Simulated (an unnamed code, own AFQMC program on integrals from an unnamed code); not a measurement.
# GeH2O (singlet): AFQMC on the coupled-cluster ladder at distance Ge1–O2 = 1.951 Å, cc-pVDZ, part 2 of 2

unnamed code, Gaussian basis, and an in-house AFQMC program on its integrals; all values are calculated; cc-pVDZ, frozen cores.

## Step 13: CCSDT(Q) on UHF

in.yaml

```yaml
crystal:
  periodic: [false, false, false]
  atoms:
    - {symbol: Ge, position_ang: [0.000000, 0.000000, 0.325443]}
    - {symbol: O, position_ang: [0.000000, 0.000000, -1.625557]}
    - {symbol: H, position_ang: [0.000000, 1.286605, 1.174558]}
    - {symbol: H, position_ang: [0.000000, -1.286605, 1.174558]}
basis:
  gaussian: {orbitals: cc-pVDZ}
magnetization: {spin_polarized: true, initial_magnetization: 0}
correlation: {method: ccsdt_q, electrons: outside_noble_gas}
```

Command:

```console
dft run in.yaml --threads 1 --pin off --events-out ev --progress --plain --max-ram 1382MiB
```

The program printed, shortened:

```text
Functional definition: HF
  name "HF"
  cite "Fock, Z. Phys. 61, 126 (1930) doi:10.1007/BF01340294"
  parent pbe
[...]
961 factors; integrals over basis functions are off by at most 1.1e-7 eV
[...]
mean field -58539.03894734 eV, -2151.2700021289 hartree, gradient 2.3e-6 eV, S^2 0.923979; 16 other end points of the search recorded, 0 dependent functions left out
determinant -58539.03894734 eV, -2151.2700021289 hartree, with singles and doubles -58546.83029912 eV, -2151.5563290259 hartree
determinant -58538.42416662 eV, -2151.2474093544 hartree, with singles and doubles -58545.44854899 eV, -2151.5055506451 hartree
determinant -58538.05665446 eV, -2151.2339035316 hartree, with singles and doubles -58546.95151621 eV, -2151.5607836716 hartree
determinant -58536.36525636 eV, -2151.1717457978 hartree, with singles and doubles -58543.63616910 eV, -2151.4389469127 hartree
determinant -58536.09300694 eV, -2151.1617408161 hartree, with singles and doubles -58543.09949801 eV, -2151.4192246138 hartree
determinant -58536.08181163 eV, -2151.1613293962 hartree, with singles and doubles -58543.21146857 eV, -2151.4233394558 hartree
determinant -58539.03894734 eV, -2151.2700021289 hartree, with singles and doubles -58546.96660784 eV, -2151.5613382789 hartree
determinant -58538.05665446 eV, -2151.2339035316 hartree, with singles and doubles -58546.95705754 eV, -2151.5609873118 hartree
15 core orbitals not correlated: weight in the atoms' cores, before any rotation towards them, 0.996 or more for the frozen orbitals, at most 0.003 for the correlated occupied ones
reference -58539.03894734 eV, -2151.2700021289 hartree; 6, 6 occupied and 30, 30 virtual orbitals, 961 factors
second order -6.42599351 eV of doubles, -0.00000000 eV of singles
cycle   1  -6.90863222 eV  change   -4.8e-1 eV  update   1.2e-1
[...]
cycle  25  -8.42496969 eV  change   -1.3e-6 eV  update   6.8e-7
perturbative correction -0.12981558 eV, -0.0047706346 hartree
Total energy: -58547.59373261 eV, -2151.5843846889 hartree
```

Wall time 36 s (1 thread of Intel Xeon 6975P-C (Granite Rapids), shared host); peak memory 0.32 GiB.

From the report: ⟨S²⟩ of the determinant 0.924 (pure singlet: 0.00); correlation -8.5548 eV; T1 0.138; largest double amplitude 0.36. The determinant is far from a pure spin state, so its energy mixes those of several spin states (harmless only where they are near-degenerate, as at dissociation).

## Step 14: Phaseless AFQMC, single-determinant trial on UHF

It reads the integrals that the CCSD(T) run on this determinant wrote.

Command:

```console
afqmc ham --method phaseless --trial hf --walkers 120 --populations 1 --least-time 40 --time-step 0.005 --steps-per-block 20 --equilibration-blocks 112 --max-blocks 600 --target-error 0.00126 --factor-cut 1e-05 --start spin_pure --seed 4523 --taylor-order 6
```

The program printed:

```text
orbitals 36  electrons 6 6  factors 280 of 542
reference energy -2151.26999541 Eh
CCSD correlation -0.29133536 Eh in 19 cycles, weight of the determinant in the CISD state 0.6159
energy of the start -2151.283763 Eh
 block  time / (1/Eh)  mean weight  energy / Eh
     1     0.100  1.0032  -2151.355677
     2     0.200  1.0019  -2151.399008
     3     0.300  1.0024  -2151.438938
     4     0.400  1.0035  -2151.489066
     5     0.500  0.9991  -2151.497129
     6     0.600  1.0000  -2151.517499
     7     0.700  1.0019  -2151.540636
     8     0.800  0.9986  -2151.523106
     9     0.900  1.0004  -2151.496625
    10     1.000  0.9983  -2151.494720
    18     1.800  0.9997  -2151.546941
    35     3.500  1.0009  -2151.561100
    52     5.200  1.0000  -2151.592256
    69     6.900  0.9987  -2151.591662
    86     8.600  1.0003  -2151.609920
   103    10.300  0.9997  -2151.590382
   120    12.000  1.0001  -2151.653005
   137    13.700  1.0009  -2151.588269
   154    15.400  1.0012  -2151.559601
   171    17.100  0.9990  -2151.570797
   188    18.800  0.9991  -2151.604535
   205    20.500  0.9994  -2151.550032
   222    22.200  1.0004  -2151.576833
   239    23.900  1.0001  -2151.574660
   256    25.600  0.9999  -2151.579253
   273    27.300  1.0003  -2151.648856
   290    29.000  0.9998  -2151.556291
   307    30.700  1.0004  -2151.603311
   324    32.400  1.0013  -2151.591653
   341    34.100  0.9995  -2151.574652
   358    35.800  0.9977  -2151.585963
   375    37.500  1.0004  -2151.589718
   392    39.200  0.9998  -2151.552362
   409    40.900  0.9994  -2151.569784
   426    42.600  0.9977  -2151.548792
   443    44.300  0.9993  -2151.582170
   460    46.000  0.9975  -2151.567872
   477    47.700  0.9999  -2151.573388
   494    49.400  0.9993  -2151.585166
   511    51.100  1.0006  -2151.604883
   528    52.800  1.0009  -2151.549404
   545    54.500  0.9987  -2151.574380
   562    56.200  0.9991  -2151.587775
   579    57.900  1.0015  -2151.601375
   596    59.600  1.0009  -2151.569638
   613    61.300  1.0004  -2151.561963
   630    63.000  1.0000  -2151.541038
   647    64.700  0.9989  -2151.552625
   664    66.400  1.0027  -2151.606007
   681    68.100  1.0001  -2151.576769
   698    69.800  1.0006  -2151.553730
blocks merged  error / Eh  count
     1  0.001102  600
     2  0.001449  300
     4  0.001878  150
     8  0.002325  75
    16  0.002866  37
    32  0.003329  18
    64  0.003649  9
energy -2151.579823 +/- 0.003329 Eh
```

Energy -58547.4696 ± 0.0906 eV. Caveats: constraint bias not in the error; error above the target; large difference.

## Step 15: Free-projection AFQMC, CISD trial on UHF

It reads the integrals that the CCSD(T) run on this determinant wrote.

Command:

```console
afqmc ham --method free --trial cisd --walkers 60 --time-step 0.03 --max-blocks 80 --target-error 0.00042 --factor-cut 1e-05 --seed 2547 --times 0,0.21,0.42,0.81,1.2,1.8,2.4,3 --taylor-order 8
```

The program printed:

```text
orbitals 36  electrons 6 6  factors 280 of 542
reference energy -2151.26999541 Eh
CCSD correlation -0.29133536 Eh in 19 cycles, weight of the determinant in the CISD state 0.6159
repeat  energy at the last time / Eh  error
    10  -2151.582450  0.005644
    20  -2151.577685  0.004258
    30  -2151.578405  0.003681
    40  -2151.578435  0.003158
    50  -2151.579118  0.002694
    60  -2151.579273  0.002690
    70  -2151.577120  0.002621
    80  -2151.577782  0.002347
time / (1/Eh)  energy / Eh  error  mean overlap
  0.00  -2151.559846  0.000771  1.6224
  0.21  -2151.567718  0.000756  1.6154
  0.42  -2151.571413  0.000912  1.6148
  0.81  -2151.575155  0.001046  1.6305
  1.20  -2151.575275  0.001234  1.6578
  1.80  -2151.578241  0.001448  1.6436
  2.40  -2151.577878  0.001570  1.6540
  3.00  -2151.577782  0.002347  1.7016
energy -2151.577782 +/- 0.002347 Eh
```

Energy -58547.4141 ± 0.0639 eV. The run doesn't count as converged. Caveats: remainder of the start not in the error; start is not spin pure; error above the target; large difference.

## Step 16: AFQMC on the ladder

On the RHF determinant, counted from CCSDT(Q) (a yardstick, not exact):

| level | energy (eV) | from CCSDT(Q) (kJ/mol) | statistical error (kJ/mol) |
| --- | --- | --- | --- |
| HF | -58538.0565 | +921.1 |  |
| MP2 | -58546.5304 | +103.5 |  |
| CCSD | -58546.9569 | +62.3 |  |
| CCSD(T) | -58547.4829 | +11.6 |  |
| CCSDT(Q) | -58547.6028 | 0.0 |  |
| Phaseless AFQMC, CISD trial, step 0.005, 60 walkers | -58547.4514 | +14.6 | 3.0 |

On the UHF determinant, counted from CCSDT(Q) (a yardstick, not exact):

| level | energy (eV) | from CCSDT(Q) (kJ/mol) | statistical error (kJ/mol) |
| --- | --- | --- | --- |
| HF | -58539.0388 | +825.4 |  |
| MP2 | -58545.4647 | +205.4 |  |
| CCSD | -58546.9664 | +60.5 |  |
| CCSD(T) | -58547.3064 | +27.7 |  |
| CCSDT(Q) | -58547.5937 | 0.0 |  |
| Phaseless AFQMC, single-determinant trial, step 0.005, 120 walkers | -58547.4696 | +12.0 | 8.7 |

The functionals' totals stand on their own zeros and serve differences with other points: PBE -58583.861 eV; r2SCAN -58593.003 eV; PBE0 -58584.797 eV; B3LYP -58595.618 eV; wB97M-V -58590.170 eV; B2PLYP -58580.980 eV.

## Step 17: What came out

This closing draws on all 2 parts.

```
                                                      quantity               value
                                  CCSD(T) on RHF from CCSDT(Q)        +11.6 kJ/mol
              Phaseless AFQMC, CISD trial on RHF from CCSDT(Q)  +14.6 ± 3.0 kJ/mol
                                  CCSD(T) on UHF from CCSDT(Q)        +27.7 kJ/mol
Phaseless AFQMC, single-determinant trial on UHF from CCSDT(Q)  +12.0 ± 8.7 kJ/mol
```

In words: On RHF the phaseless walk with the CISD trial lies +14.6 kJ/mol from CCSDT(Q), 5 times its error bar. Error bars are statistical and leave out the constraint, the time step and what remains of the start.
